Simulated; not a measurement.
# AlCu3: pulling the crystal apart, part 2 of 2

Aim: for AlCu3, open the crystal across a (1 1 1) plane.

DFT r2SCAN, scalar-relativistic, plane waves, PAW.

### Step 5. At d = 3.00 Å

Contents of input.yaml:

```yaml
crystal:
  lattice:
    - [2.8906715113, -2.8906715113, 0.0]
    - [2.8906715113, 0.0, -2.8906715113]
    - [7.5133938301, 7.5133938301, 7.5133938301]
  atoms:
    - { symbol: Al, position: [0.6666666667, 0.6666666667, 0.1603065792] }
    - { symbol: Al, position: [1.0, 0.0, 0.6732876326] }
    - { symbol: Al, position: [0.3333333333, 0.3333333333, 0.4167971059] }
    - { symbol: Cu, position: [0.6666666667, 0.6666666667, 0.5450423693] }
    - { symbol: Cu, position: [1.0, 0.0, 0.2885518425] }
    - { symbol: Cu, position: [0.3333333333, 0.3333333333, 0.0320613158] }
    - { symbol: Cu, position: [0.6666666667, 0.6666666667, 0.3526744742] }
    - { symbol: Cu, position: [1.0, 0.0, 0.0961839475] }
    - { symbol: Cu, position: [0.3333333333, 0.3333333333, 0.6091650009] }
    - { symbol: Cu, position: [0.6666666667, 0.6666666667, 0.7374102643] }
    - { symbol: Cu, position: [1.0, 0.0, 0.4809197376] }
    - { symbol: Cu, position: [0.3333333333, 0.3333333333, 0.2244292109] }
basis:
  ecutwfc: 500
kpoints:
  mp_grid: { grid: [13, 13, 5] }
hamiltonian:
  xc: r2scan
scf:
  occupations: { method: gaussian, width: 0.15 }
output:
  forces: true
  stress: true
  eigenvalues: true
```

The run is started by

```
> dft run input.yaml --threads 2 --pin off --max-ram 5120MiB --backend cpu --events-out ev --progress --plain --runs-dir out
```

Output, cut to the lines that bear on the results:

```text
Warning: RAYON_NUM_THREADS=2 ignored (pool sized by the plan → 2); use --threads N
[...]
Pseudopotentials: kind: paw
Pseudopotential: Al, paw, valence charge 3, recommended cutoff 500 eV (meta_gga), Al.paw
Pseudopotential: Cu, paw, valence charge 19, recommended cutoff 500 eV (meta_gga), Cu.paw
Functional definition: r2SCAN
[...]
Crystal: 12 atoms, lattice volume = 188.345 Å³
Basis set: ecut = 500 eV, 4817 PW (Γ), exchange–correlation on 120×120×384 points (64 copies of the dense FFT grid, shifted against one another)
Bands: 108, of which v1, the nominal top of the filled ones, is band 90 counted from 1 (89 counted from 0)
Symmetry: 6 space group operations
Space group: P3m1 (ITA 156), of the structure as read, at distance tolerance 5.7e-5 Å
k-points: 91 of 845 (time reversal used)
[...]
SCF converged after 11 iterations
Free energy (F): -61301.047202 eV
[...]
E sigma→0 (E₀):  -61301.027520 eV
Entropy (-TS):   -0.039364 eV (-3.280 meV/atom)
Fermi energy:    10.803598 eV
[...]
--- Forces (eV/Å), atoms counted from 1 ---
  atom   1  Al    -0.46533196    -0.46533196    -0.46533196
  atom   2  Al     0.04281064     0.04281064     0.04281064
  atom   3  Al     0.07517957     0.07517957     0.07517957
  atom   4  Cu     0.01399071     0.01399071     0.01399071
  atom   5  Cu     0.01852521     0.01852521     0.01852521
  atom   6  Cu     0.44166232     0.44166232     0.44166232
  atom   7  Cu    -0.08760743    -0.08760743    -0.08760743
  atom   8  Cu     0.00108169     0.00108169     0.00108169
[...]
--- Stress (GPa, compression-positive) ---
       -2.887467      -0.503620      -0.503620
       -0.503620      -2.887467      -0.503620
       -0.503620      -0.503620      -2.887467
  P = ⅓ Tr σ = -2.8875 GPa (-28.875 kbar)
--- Band table (eV; the first three rows and the last of 91) ---
[...]
```

It took 5.3 min on 2 threads of Intel Xeon at 2.50GHz (Skylake/Cascade Lake), shared host; peak memory 2 GiB.

### Step 6. d = 0.50 Å

Contents of input.yaml:

```yaml
crystal:
  lattice:
    - [2.8906715113, -2.8906715113, 0.0]
    - [2.8906715113, 0.0, -2.8906715113]
    - [6.0700181571, 6.0700181571, 6.0700181571]
  atoms:
    - { symbol: Al, position: [0.6666666667, 0.6666666667, 0.1984255124] }
    - { symbol: Al, position: [1.0, 0.0, 0.833387152] }
    - { symbol: Al, position: [0.3333333333, 0.3333333333, 0.5159063322] }
    - { symbol: Cu, position: [0.6666666667, 0.6666666667, 0.6746467421] }
    - { symbol: Cu, position: [1.0, 0.0, 0.3571659223] }
    - { symbol: Cu, position: [0.3333333333, 0.3333333333, 0.0396851025] }
    - { symbol: Cu, position: [0.6666666667, 0.6666666667, 0.4365361273] }
    - { symbol: Cu, position: [1.0, 0.0, 0.1190553074] }
    - { symbol: Cu, position: [0.3333333333, 0.3333333333, 0.7540169471] }
    - { symbol: Cu, position: [0.6666666667, 0.6666666667, 0.912757357] }
    - { symbol: Cu, position: [1.0, 0.0, 0.5952765372] }
    - { symbol: Cu, position: [0.3333333333, 0.3333333333, 0.2777957173] }
basis:
  ecutwfc: 500
kpoints:
  mp_grid: { grid: [13, 13, 5] }
hamiltonian:
  xc: r2scan
scf:
  occupations: { method: gaussian, width: 0.15 }
output:
  forces: true
  stress: true
  eigenvalues: true
```

The run is started by

```
> dft run input.yaml --threads 2 --pin off --max-ram 5120MiB --backend cpu --events-out ev --progress --plain --runs-dir out
```

Output, cut to the lines that bear on the results:

```text
Warning: RAYON_NUM_THREADS=2 ignored (pool sized by the plan → 2); use --threads N
[...]
[... 4 set-up lines as earlier in the session ...]
[...]
Crystal: 12 atoms, lattice volume = 152.163 Å³
Basis set: ecut = 500 eV, 3873 PW (Γ), exchange–correlation on 120×120×320 points (64 copies of the dense FFT grid, shifted against one another)
Bands: 108, of which v1, the nominal top of the filled ones, is band 90 counted from 1 (89 counted from 0)
[... 1 set-up line as earlier in the session ...]
Space group: P3m1 (ITA 156), of the structure as read, at distance tolerance 5.3e-5 Å
k-points: 91 of 845 (time reversal used)
[...]
SCF converged after 14 iterations
Free energy (F): -61303.851715 eV
[...]
E sigma→0 (E₀):  -61303.830713 eV
Entropy (-TS):   -0.042004 eV (-3.500 meV/atom)
Fermi energy:    14.310349 eV
[...]
--- Forces (eV/Å), atoms counted from 1 ---
  atom   1  Al    -0.41316098    -0.41316098    -0.41316098
  atom   2  Al     0.38569646     0.38569646     0.38569646
  atom   3  Al     0.01437858     0.01437858     0.01437858
  atom   4  Cu     0.05516838     0.05516838     0.05516838
  atom   5  Cu    -0.01489559    -0.01489559    -0.01489559
  atom   6  Cu    -0.39630954    -0.39630954    -0.39630954
  atom   7  Cu    -0.01358605    -0.01358605    -0.01358605
  atom   8  Cu    -0.30610552    -0.30610552    -0.30610552
[...]
--- Stress (GPa, compression-positive) ---
       -3.983548      -1.523964      -1.523964
       -1.523964      -3.983548      -1.523964
       -1.523964      -1.523964      -3.983548
  P = ⅓ Tr σ = -3.9835 GPa (-39.835 kbar)
--- Band table (eV; the first three rows and the last of 91) ---
[...]
```

Run time: 4.6 min. Hardware: 2 threads of Intel Xeon at 2.50GHz (Skylake/Cascade Lake), shared host; peak memory 1.7 GiB.

### Step 7. The scan collected

All points in order; energies are free energies above the reference cell:

```
d (Å)  energy (J/m²)  traction (GPa)
 0.00           0.00             0.3
 0.50           0.80            23.2
 1.00           1.94            20.6
 3.00           3.91             2.7
```

### Step 8. Results

The summary covers parts 1 to 2.

| quantity | value |
| --- | --- |
| energy at d = 3.00 Å | 3.91 J/m² |
| largest traction sampled | 23.2 GPa at d = 0.50 Å |

What this shows: At the widest gap sampled, 3.00 Å, the traction is still 2.7 GPa, so 3.91 J/m² is not yet the full work of separation. The traction peaks at 23.2 GPa near 0.50 Å, an estimate of the ideal strength of rigid blocks on this coarse sampling.
